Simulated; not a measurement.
# CaNiN: properties at the relaxed cell

This session takes CaNiN and sets out to see whether it has a gap, which orbitals make up the states near it and how charge is shared and compare with the cell as listed.

Method: DFT r2SCAN, scalar-relativistic, plane waves, PAW.

1 further run of the same task is left out (set aside as unsound or not needed).

## Step 1: The starting structure

It takes space group P4_2/mmc (No. 131, tetragonal). The conventional cell has a = 3.551 Å, b = 3.551 Å, c = 6.981 Å, α = 90.00°, β = 90.00°, γ = 90.00°. Ca (site symmetry -4m2) has 4 N at 2.49 Å as nearest neighbours. Around Ni (site symmetry mmm) lie 2 N at 1.78 Å. N (site symmetry mmm) is surrounded by 2 Ni at 1.78 Å and 4 Ca at 2.49 Å.

As a file:

```cif
data_structure
_symmetry_space_group_name_H-M 'P 1'
_symmetry_Int_Tables_number 1
_cell_length_a 3.5510
_cell_length_b 3.5510
_cell_length_c 6.9809
_cell_angle_alpha 90.000
_cell_angle_beta 90.000
_cell_angle_gamma 90.000
_cell_volume 88.02
loop_
_atom_site_label
_atom_site_type_symbol
_atom_site_fract_x
_atom_site_fract_y
_atom_site_fract_z
_atom_site_occupancy
Ca1 Ca 0.00000 0.00000 0.25000 1
Ca2 Ca 0.00000 0.00000 0.75000 1
Ni1 Ni 0.50000 0.50000 0.00000 1
Ni2 Ni 0.50000 0.50000 0.50000 1
N1 N 0.00000 0.50000 0.00000 1
N2 N 0.50000 0.00000 0.50000 1
```

This cell was relaxed beforehand with the same method: volume 14.67 Å³/atom, gap on the mesh none (metal), site moments up to 0.5 μB.

## Step 2: Bands, states and charges

input.yaml reads:

```yaml
crystal:
  lattice:
    - [3.5509532741, 0.0, 0.0]
    - [0.0, 3.5509532741, 0.0]
    - [0.0, 0.0, 6.9809035795]
  atoms:
    - { symbol: Ca, position: [0.0, 0.0, 0.25] }
    - { symbol: Ca, position: [0.0, 0.0, 0.75] }
    - { symbol: Ni, position: [0.5, 0.5, 0.0], spin: 0.59 }
    - { symbol: Ni, position: [0.5, 0.5, 0.5], spin: 0.59 }
    - { symbol: "N", position: [0.0, 0.5, 0.0], spin: 0.19 }
    - { symbol: "N", position: [0.5, 0.0, 0.5], spin: 0.19 }
basis:
  ecutwfc: 500
kpoints:
  mp_grid: { grid: [10, 10, 6] }
  band_path:
    path:
      - [[0.0, 0.0, 0.0], [0.0, 0.5, 0.0], [0.5, 0.5, 0.0], [0.0, 0.0, 0.0], [0.0, 0.0, 0.5], [0.0, 0.5, 0.5], [0.5, 0.5, 0.5], [0.0, 0.0, 0.5]]
      - [[0.0, 0.5, 0.0], [0.0, 0.5, 0.5]]
      - [[0.5, 0.5, 0.0], [0.5, 0.5, 0.5]]
    npoints: 14
hamiltonian:
  xc: r2scan
scf:
  occupations: { method: gaussian, width: 0.1 }
  n_extra_bands: 15
output:
  forces: true
  stress: true
  eigenvalues: true
  populations: true
  dos: { projected: true, de: 0.02, nscf_kmesh: { grid: [15, 15, 9] } }
  bader: true
magnetization:
  spin_polarized: true
checkpoint:
  read: start.run
  write: ck
  compress: false
  write_wavefunctions: false
  write_every: 100000
```

Started as:

```sh
dft run input.yaml --threads 1 --pin off --max-ram 2560MiB --backend cpu --events-out ev --progress --plain --runs-dir out
```

The log of the run:

```text
Warning: checkpoint.read: spin seed differs: saved 6a495257a070…, current 10d9e8977b2f…; the loaded state replaces the seed-built initial guess (but the starting_ns of a DFT+U solve that opens without the state's occupation matrices), so the run may converge into the producing seed's basin, or, where the symmetry group that follows from this deck's starting moments and starting_ns does not hold the saved magnetisation, lose that magnetisation at its first build. Where atoms have moved since the state was saved, this difference can also decide whether moments are moved with them. A self-consistent run of this deck without the state starts from its starting moments and, under a DFT+U term, its starting_ns
Warning: RAYON_NUM_THREADS=1 ignored (pool sized by the plan → 1); use --threads N
scf.n_extra_bands = 15 over 33 filled bands (N_el = 66.0): the run solves 48 bands
Engine: dft, aarch64-unknown-linux-gnu
Pseudopotentials: kind: paw
Pseudopotential: Ca, paw, valence charge 10, recommended cutoff 500 eV (meta_gga), Ca.paw
Pseudopotential: Ni, paw, valence charge 18, recommended cutoff 500 eV (meta_gga), Ni.paw
Pseudopotential: N, paw, valence charge 5, recommended cutoff 500 eV (meta_gga), N.paw
Functional definition: r2SCAN
  parameter k0 = 0.174
  parameter k1 = 0.065
  parameter a1 = 4.9479
  exchange = r2scan_x(k0 = k0, k1 = k1, a1 = a1)
  correlation = r2scan_c
Crystal: 6 atoms, lattice volume = 88.024 Å³
Basis set: ecut = 500 eV, 2265 PW (Γ), exchange–correlation on 108×108×216 points (64 copies of the dense FFT grid, shifted against one another)
Bands: 48, of which v1, the nominal top of the filled ones, is band 33 counted from 1 (32 counted from 0)
Symmetry: 16 space group operations
Space group: P42/mmc (ITA 131), of the structure as read, at distance tolerance 4.4e-5 Å
Magnetic group: BNS 131.435 (UNI 1095), of the structure as read, at distance tolerance 4.4e-5 Å
k-points: 84 of 600
Non-local potential: Ca, projectors of the file, l = 0: 3, l = 1: 2, l = 2: 2
Non-local potential: Ni, projectors of the file, l = 0: 3, l = 1: 2, l = 2: 3, l = 3: 1
Non-local potential: N, projectors of the file, l = 0: 2, l = 1: 2, l = 2: 1
PAW form: soft (Blöchl's): semilocal exchange-correlation on the pseudo side does not see the compensation charge
PAW frozen core: Ca, regenerated for the run's functional (the file was generated under x = pbe(κ = 0.804, μ = 0.2195149727645171), c = pbe(β = 0.06672455060314922))
PAW frozen core: Ni, regenerated for the run's functional (the file was generated under x = pbe(κ = 0.804, μ = 0.2195149727645171), c = pbe(β = 0.06672455060314922))
PAW frozen core: N, regenerated for the run's functional (the file was generated under x = pbe(κ = 0.804, μ = 0.2195149727645171), c = pbe(β = 0.06672455060314922))
PAW one-centre angular grid: Ca, 302 points (default); XC on 160 Gauss nodes
PAW one-centre angular grid: Ni, 590 points (default); XC on 160 Gauss nodes
PAW one-centre angular grid: N, 302 points (default); XC on 160 Gauss nodes
Initial density: read from a saved state, or passed on in memory by an earlier SCF of this step, an earlier step, the calling program or the single point that the run made first
Stability of the state it starts from, as read at its close in the collinear treatment: not read, because the mixer in use, unlike msr1, does not test its closes by its own steps (another_mixer); its run was given moments
Starting moments: Σ|m| = 1.56 μB on 4 of 6 sites; this step starts from the density that it was given
Initial wavefunctions: pseudopotential atomic-orbital guess
Functional: x = r2scan, c = r2scan; τ floored in thin density (d = 2e-4 eV/Å³)
iter 1 solved again at ethr=4.42e-6 eV; its pass at ethr=3.10e-3 eV (dr2=2.92e-3 eV) is discarded
SCF iter   1: F=—  HF=-16108.091649 eV  |F-HF|=—  |Δ(HF+E_count)|=         —  Δρ=1.19e-6 (↑1.19e-6 ↓1.05e-6)  dr2=1.20e-9  dr2_τ=1.24e-10  dr2_m=3.40e-11  M=1.466 μB ∫|m|=1.773 μB  β_m=1.20  ethr=4.42e-6  ⟨swp⟩=2.7  Hψ=55404  notcnv=0
eigensolver tolerance schedule: the retry pair's looser diagonalisation over-reported the residual by 2433078.34 of it (diagonalisation noise at an unbounded share of the residual, at the tolerance the schedule requests for it); recorded, not acted on — ethr = c·dr2/N_el stays at c = 1.0e-1
preconditioner: auto → Kerker (q_TF=auto, 2.600 Å⁻¹)  [metal: Δε(μ)=0.004 eV  Ē_g=14.218 eV  σ=0.100 eV  W_gap=0.02  n_scr=28 (ndim 8)  ℏωp=26.8 eV  f_vac=0.000  D(μ)=3.13/eV (n_scr^D=28)]
spin=Collinear: Kerker preconditioning applied to the charge; magnetization (m = ρ↑ − ρ↓) channel mixes plain (no charge-response kernel on spin).
SCF iter   2: F=—  HF=-16108.091648 eV  |F-HF|=—  |Δ(HF+E_count)|=   6.83e-7  Δρ=6.08e-7 (↑6.08e-7 ↓4.08e-7)  dr2=3.40e-10  dr2_τ=1.09e-10  dr2_m=3.27e-11  M=1.466 μB ∫|m|=1.773 μB  β_m=1.20  ethr=1.82e-12  ⟨swp⟩=9.7  Hψ=39992  notcnv=0  κ⁻¹=1.0e0(r=1)
SCF iter   3: F=-16108.091648 eV  HF=-16108.091648 eV  |F-HF|=1.09e-11  |Δ(HF+E_count)|=  1.00e-10  Δρ=3.05e-7 (↑3.05e-7 ↓2.18e-7)  dr2=8.52e-11  dr2_τ=1.47e-11  dr2_m=5.72e-12  M=1.466 μB ∫|m|=1.773 μB  ethr=1.00e-12  ⟨swp⟩=1.1  Hψ=17332  notcnv=0
SCF 1 converged in 3 iterations: F = -16108.091648 eV  dr2 = 8.52e-11
this state was not tested for a lower state beside it, because the mixer in use, unlike msr1, does not test its closes by its own steps (another_mixer; see scf.mixing.algorithm and scf.lower_state_search)
NSCF: frozen V_eff on 129 k-points
NSCF: frozen V_eff on 180 k-points
SCF converged after 3 iterations
Magnetization: 1.4661 μB (33.7331 up, 32.2669 down)
Absolute magnetization: 1.7779 μB (∫|ρ↑−ρ↓|, with the PAW one-centre terms)
Spin contamination: 0.0287 ħ² per cell (⟨S²⟩ above its minimum at these occupations)
Per-site moments (μB) at R_I (Å): [(0.002531753872554132, 1.0269618683811141), (0.0025317538725541907, 1.0269618683811141), (0.5398435620436833, 0.732384112783125), (0.5398435620436829, 0.732384112783125), (0.17126751111558194, 0.732384112783125), (0.17126751111558194, 0.732384112783125)]
Free energy (F): -16108.091648 eV
Harris-Foulkes:  -16108.091648 eV  (|F-HF|=1.09e-11)
Internal energy: -16108.075982 eV  (E = F + TS)
E sigma→0 (E₀):  -16108.083815 eV
Entropy (-TS):   -0.015666 eV (-2.611 meV/atom)
Fermi energy:    10.610728 eV
--- Per-component energies (eV) ---
  E_band       = -1094.095641
  E_kinetic    = 1383.697924
  E_local      = -10986.249443  (includes V_loc(G=0)·N_el)
  E_nonlocal   = 1494.997060
  E_hartree    = 4516.427089
  E_xc         = -551.043318
  E_vxc        = -792.549254  (∫ρ·V_xc dr)
  E_paw        = -5270.897130  (= ΣΔE_a)
  E_vpaw       = -1277.858835  (= ΣTr[D̂ρ^β])
  E_aug_tail   = 0.000509  (compensation charges beyond the density's cutoff)
  E_vtau       = 51.011790  (kinetic-family band-sum trace: ∫τ·v_τ [+ j·A + Jᵃ·Aᵃ] dr)
  E_ewald      = -6693.908076
  E_core_change = -1.100597  (= ΣΔE_core)
  E_smearing   = -0.015666  (= −TS)
  E_closure    = -0.000000  (closes the sum)
  Σ components = -16108.091648   (vs F -16108.091648, Δ=0.00e0)
--- Forces (eV/Å), atoms counted from 1 ---
  atom   1  Ca     0.00000000     0.00000000    -0.00000000
  atom   2  Ca     0.00000000     0.00000000     0.00000000
  atom   3  Ni    -0.00000000     0.00000000     0.00000000
  atom   4  Ni    -0.00000000    -0.00000000     0.00000000
  atom   5  N      0.00000000     0.00000000     0.00000000
  atom   6  N      0.00000000     0.00000000     0.00000000
  max |Σ_I F_I| component: 4.10e-29 eV/Å
--- Stress (GPa, compression-positive) ---
       -0.007335       0.000000       0.000000
        0.000000      -0.007335       0.000000
        0.000000       0.000000       0.003860
  P = ⅓ Tr σ = -0.0036 GPa (-0.036 kbar)
--- Band table (eV; the first three rows and the last of 168) ---
  k-point 0 ↑: bands = ["-96.8438", "-96.8438", "-56.4171", "-56.4171", "-55.4418", "-55.4402", "-55.4110", "-55.4110", "-31.1332", "-31.1086", "-11.6130", "-11.2659", "-11.2659", "-11.2288", "-11.2288", "-11.1748", "-5.4098", "-4.8718", "5.8698", "6.7959", "7.2103", "7.2103", "7.3953", "7.7429", "7.7429", "7.8439", "7.8461", "7.8461", "7.9828", "8.0363", "8.2802", "8.8255", "8.8255", "9.1436", "12.2098", "12.5916", "13.4766", "14.1467", "14.8093", "16.7449", "16.7449", "16.8051", "16.8374", "17.1395", "17.4596", "17.4596", "18.5420", "21.3683"]
  k-point 1 ↑: bands = ["-96.8438", "-96.8438", "-56.4171", "-56.4171", "-55.4417", "-55.4403", "-55.4110", "-55.4110", "-31.1316", "-31.1102", "-11.5857", "-11.2637", "-11.2637", "-11.2310", "-11.2310", "-11.2064", "-5.3717", "-4.9060", "5.8870", "6.5986", "7.2271", "7.2271", "7.6156", "7.7167", "7.7167", "7.8553", "7.8553", "7.8781", "7.9864", "8.0327", "8.3018", "8.8245", "8.8245", "9.0890", "12.2525", "12.6585", "13.3184", "13.9917", "14.9430", "16.6389", "16.6389", "16.8072", "16.8352", "17.0366", "17.5960", "17.5960", "18.5981", "21.3422"]
  k-point 2 ↑: bands = ["-96.8438", "-96.8438", "-56.4171", "-56.4171", "-55.4414", "-55.4406", "-55.4111", "-55.4111", "-31.1271", "-31.1147", "-11.5097", "-11.2911", "-11.2580", "-11.2580", "-11.2368", "-11.2368", "-5.2693", "-5.0008", "5.9518", "6.3113", "7.2655", "7.2655", "7.6660", "7.6660", "7.8675", "7.8675", "7.9053", "7.9510", "7.9961", "8.0228", "8.4102", "8.8225", "8.8225", "8.9241", "12.3879", "12.8594", "12.9769", "13.6217", "15.3186", "16.4879", "16.4879", "16.5500", "16.8130", "16.8291", "17.8089", "17.8089", "19.0646", "20.7089"]
  k-point 83 ↓: bands = ["-95.9328", "-95.9328", "-55.2587", "-55.2587", "-54.7080", "-54.7080", "-54.6251", "-54.6251", "-31.0825", "-31.0825", "-11.5049", "-11.5049", "-11.4436", "-11.4436", "-11.2474", "-11.2474", "-3.7696", "-3.7696", "3.8263", "3.8263", "5.9060", "5.9060", "6.3550", "6.3550", "8.5715", "8.5715", "9.0273", "9.0273", "9.7816", "9.7816", "11.1950", "11.1950", "11.5506", "11.5506", "11.9075", "11.9075", "13.9177", "13.9177", "16.4420", "16.4420", "17.0904", "17.0904", "17.9336", "17.9336", "19.0170", "19.0170", "19.8968", "19.8968"]
--- Löwdin populations: 6 sites ---
  site symbol       q [e]    m [muB]
     0     Ca      8.4706    -0.0104
     1     Ca      8.4706    -0.0104
     2     Ni     17.7155     0.4921
     3     Ni     17.7155     0.4921
     4      N      6.3031     0.2838
     5      N      6.3031     0.2838
  spilling = 0.015477 (of n_electrons = 66.000000)
--- Bader charges: 6 sites ---
  site symbol  charge [e]  shift [e]    m [muB]
     0     Ca      1.4356     0.0002    -0.0019
     1     Ca      1.4356     0.0002    -0.0019
     2     Ni      0.1042     0.0090     0.5100
     3     Ni      0.1041     0.0090     0.5100
     4      N     -1.5397     0.0088     0.2249
     5      N     -1.5397     0.0088     0.2249
  estimated error of the sums over rays = 5.6e-4 e
```

Wall time 4.6 min (1 thread of Arm Neoverse V1, shared host); peak memory 1.1 GiB.

start.run is the saved state of the run that this one goes on from.

Site by site:

| atom | moment in the atom's sphere (μB) | Löwdin electrons | Bader charge (e) | Bader volume (Å³) |
| --- | --- | --- | --- | --- |
| Ca1 | 0.00 | 8.47 | +1.44 | 12.6 |
| Ca2 | 0.00 | 8.47 | +1.44 | 12.6 |
| Ni3 | 0.54 | 17.72 | +0.10 | 17.7 |
| Ni4 | 0.54 | 17.72 | +0.10 | 17.7 |
| N5 | 0.17 | 6.30 | -1.54 | 13.8 |
| N6 | 0.17 | 6.30 | -1.54 | 13.8 |

The Löwdin counts miss 1.02 of the 66 electrons, which the atomic orbitals do not span, so they are no charges.

bands.tsv at the labelled points (eV, zero at the Fermi level; the bands nearest the Fermi level):

```tsv
point	band 31 dn	band 32 dn	band 33 up	band 34 up	band 33 dn	band 34 dn	band 35 up	band 35 dn
Γ	-1.47	-1.29	-1.78	-1.47	-1.29	-1.03	1.60	1.85
X	-1.13	-0.90	-0.12	0.23	1.05	1.22	1.87	1.91
M	0.27	0.62	0.02	0.14	0.62	0.75	0.38	1.16
Γ	-1.47	-1.29	-1.78	-1.47	-1.29	-1.03	1.60	1.85
Z	-1.47	-1.47	-1.79	-1.79	-1.32	-1.32	2.02	2.24
R	-1.32	-1.07	-0.22	0.23	0.89	1.23	2.24	2.24
A	0.58	0.58	-0.01	-0.01	0.94	0.94	0.80	1.30
Z	-1.47	-1.47	-1.79	-1.79	-1.32	-1.32	2.02	2.24
X	-1.13	-0.90	-0.12	0.23	1.05	1.22	1.87	1.91
R	-1.32	-1.07	-0.22	0.23	0.89	1.23	2.24	2.24
M	0.27	0.62	0.02	0.14	0.62	0.75	0.38	1.16
A	0.58	0.58	-0.01	-0.01	0.94	0.94	0.80	1.30
```

Counts of states by energy window (eV from the Fermi level), total and by projection:

| from | to | total | Ca 4s | Ni 4s | Ni 3d | N 2p |
| --- | --- | --- | --- | --- | --- | --- |
| -7 | -6 | 1.44 | 0.00 | 0.17 | 0.41 | 0.81 |
| -6 | -5 | 1.58 | 0.05 | 0.05 | 0.52 | 0.89 |
| -5 | -4 | 5.44 | 0.34 | 0.06 | 1.76 | 3.05 |
| -4 | -3 | 3.58 | 0.10 | 0.10 | 0.84 | 2.33 |
| -3 | -2 | 5.25 | 0.10 | 0.71 | 3.71 | 0.51 |
| -2 | -1 | 9.26 | 0.09 | 0.28 | 8.01 | 0.55 |
| -1 | 0 | 3.48 | 0.07 | 0.09 | 2.20 | 0.91 |
| 0 | 1 | 1.60 | 0.04 | 0.00 | 0.84 | 0.50 |
| 1 | 2 | 1.24 | 0.07 | 0.01 | 0.34 | 0.24 |
| 2 | 3 | 3.56 | 0.47 | 0.12 | 0.35 | 0.36 |
| 3 | 4 | 1.93 | 0.16 | 0.07 | 0.18 | 0.20 |
| 4 | 5 | 2.31 | 0.15 | 0.06 | 0.12 | 0.16 |
| 5 | 6 | 5.49 | 0.28 | 0.24 | 0.24 | 0.31 |

Below -7 eV lie 36 or so more states.

## Step 3: The cell as listed, for comparison

input.yaml reads:

```yaml
crystal:
  lattice:
    - [3.5809, 0.0, 0.0]
    - [0.0, 3.5809, 0.0]
    - [0.0, 0.0, 7.0096]
  atoms:
    - { symbol: Ca, position: [0.0, 0.0, 0.25] }
    - { symbol: Ca, position: [0.0, 0.0, 0.75] }
    - { symbol: Ni, position: [0.5, 0.5, 0.0], spin: 0.59 }
    - { symbol: Ni, position: [0.5, 0.5, 0.5], spin: 0.59 }
    - { symbol: "N", position: [0.0, 0.5, 0.0], spin: 0.19 }
    - { symbol: "N", position: [0.5, 0.0, 0.5], spin: 0.19 }
basis:
  ecutwfc: 500
kpoints:
  mp_grid: { grid: [10, 10, 6] }
hamiltonian:
  xc: r2scan
scf:
  occupations: { method: gaussian, width: 0.1 }
output:
  forces: true
  stress: true
  eigenvalues: true
  populations: true
magnetization:
  spin_polarized: true
```

Started as:

```sh
dft run input.yaml --threads 1 --pin off --max-ram 2560MiB --backend cpu --events-out ev --progress --plain --runs-dir out
```

The log of the run, shortened:

```text
Warning: RAYON_NUM_THREADS=1 ignored (pool sized by the plan → 1); use --threads N
[...]
[... 5 set-up lines as earlier in the session ...]
[...]
Crystal: 6 atoms, lattice volume = 89.883 Å³
Basis set: ecut = 500 eV, 2321 PW (Γ), exchange–correlation on 108×108×216 points (64 copies of the dense FFT grid, shifted against one another)
Bands: 41, of which v1, the nominal top of the filled ones, is band 33 counted from 1 (32 counted from 0)
[... 1 set-up line as earlier in the session ...]
Space group: P42/mmc (ITA 131), of the structure as read, at distance tolerance 4.5e-5 Å
[...]
Entropy (-TS):   -0.011690 eV (-1.948 meV/atom)
Fermi energy:    10.292095 eV
[...]
--- Forces (eV/Å), atoms counted from 1 ---
  atom   1  Ca    -0.00000000     0.00000000    -0.00000000
  atom   2  Ca     0.00000000     0.00000000    -0.00000000
  atom   3  Ni     0.00000000    -0.00000000    -0.00000000
  atom   4  Ni     0.00000000    -0.00000000    -0.00000000
  atom   5  N      0.00000000     0.00000000     0.00000000
  atom   6  N      0.00000000    -0.00000000    -0.00000000
[...]
--- Stress (GPa, compression-positive) ---
       -2.769749       0.000000      -0.000000
        0.000000      -2.769749      -0.000000
       -0.000000      -0.000000      -1.583794
  P = ⅓ Tr σ = -2.3744 GPa (-23.744 kbar)
--- Band table (eV; the first three rows and the last of 168) ---
[...]
--- Löwdin populations: 6 sites ---
  site symbol       q [e]    m [muB]
     0     Ca      8.4732    -0.0114
     1     Ca      8.4732    -0.0114
     2     Ni     17.7115     0.5380
     3     Ni     17.7115     0.5380
     4      N      6.3113     0.3070
     5      N      6.3113     0.3070
  spilling = 0.015274 (of n_electrons = 66.000000)
```

Run time: 3.1 min. Hardware: 1 thread of Arm Neoverse V1, shared host; peak memory 0.89 GiB.

Per atom:

| atom | moment in the atom's sphere (μB) | Löwdin electrons |
| --- | --- | --- |
| Ca1 | 0.00 | 8.47 |
| Ca2 | 0.00 | 8.47 |
| Ni3 | 0.59 | 17.71 |
| Ni4 | 0.59 | 17.71 |
| N5 | 0.19 | 6.31 |
| N6 | 0.19 | 6.31 |

The Löwdin counts miss 1.01 of the 66 electrons, which the atomic orbitals do not span, so they are no charges.

## Step 4: Summary of results

| quantity | value |
| --- | --- |
| gap | none (metal) |
| states at the Fermi level | 3.87 per eV per cell |
| Bader charges | Ca +1.44, Ni +0.10, N -1.54 e |
| listed cell | 2.1 meV/atom above the relaxed cell, -2.4 GPa, gap none (metal) |

**Reading.** Bands cross the Fermi level: a metal at this level of theory. Of the projected weight within 0.25 eV of the Fermi level, the largest part is Ni 3d (58 %) and N 2p (38 %). Charge transfer between the atoms is strong (Bader charges up to 1.5 e). The listed cell costs 2.1 meV/atom and carries a pressure of -2.4 GPa at this level. Other magnetic orders or occupations could lie lower; they were not searched in full. The small moment in this metal comes from r2SCAN alone, which enlarges such moments; no other functional was run here.
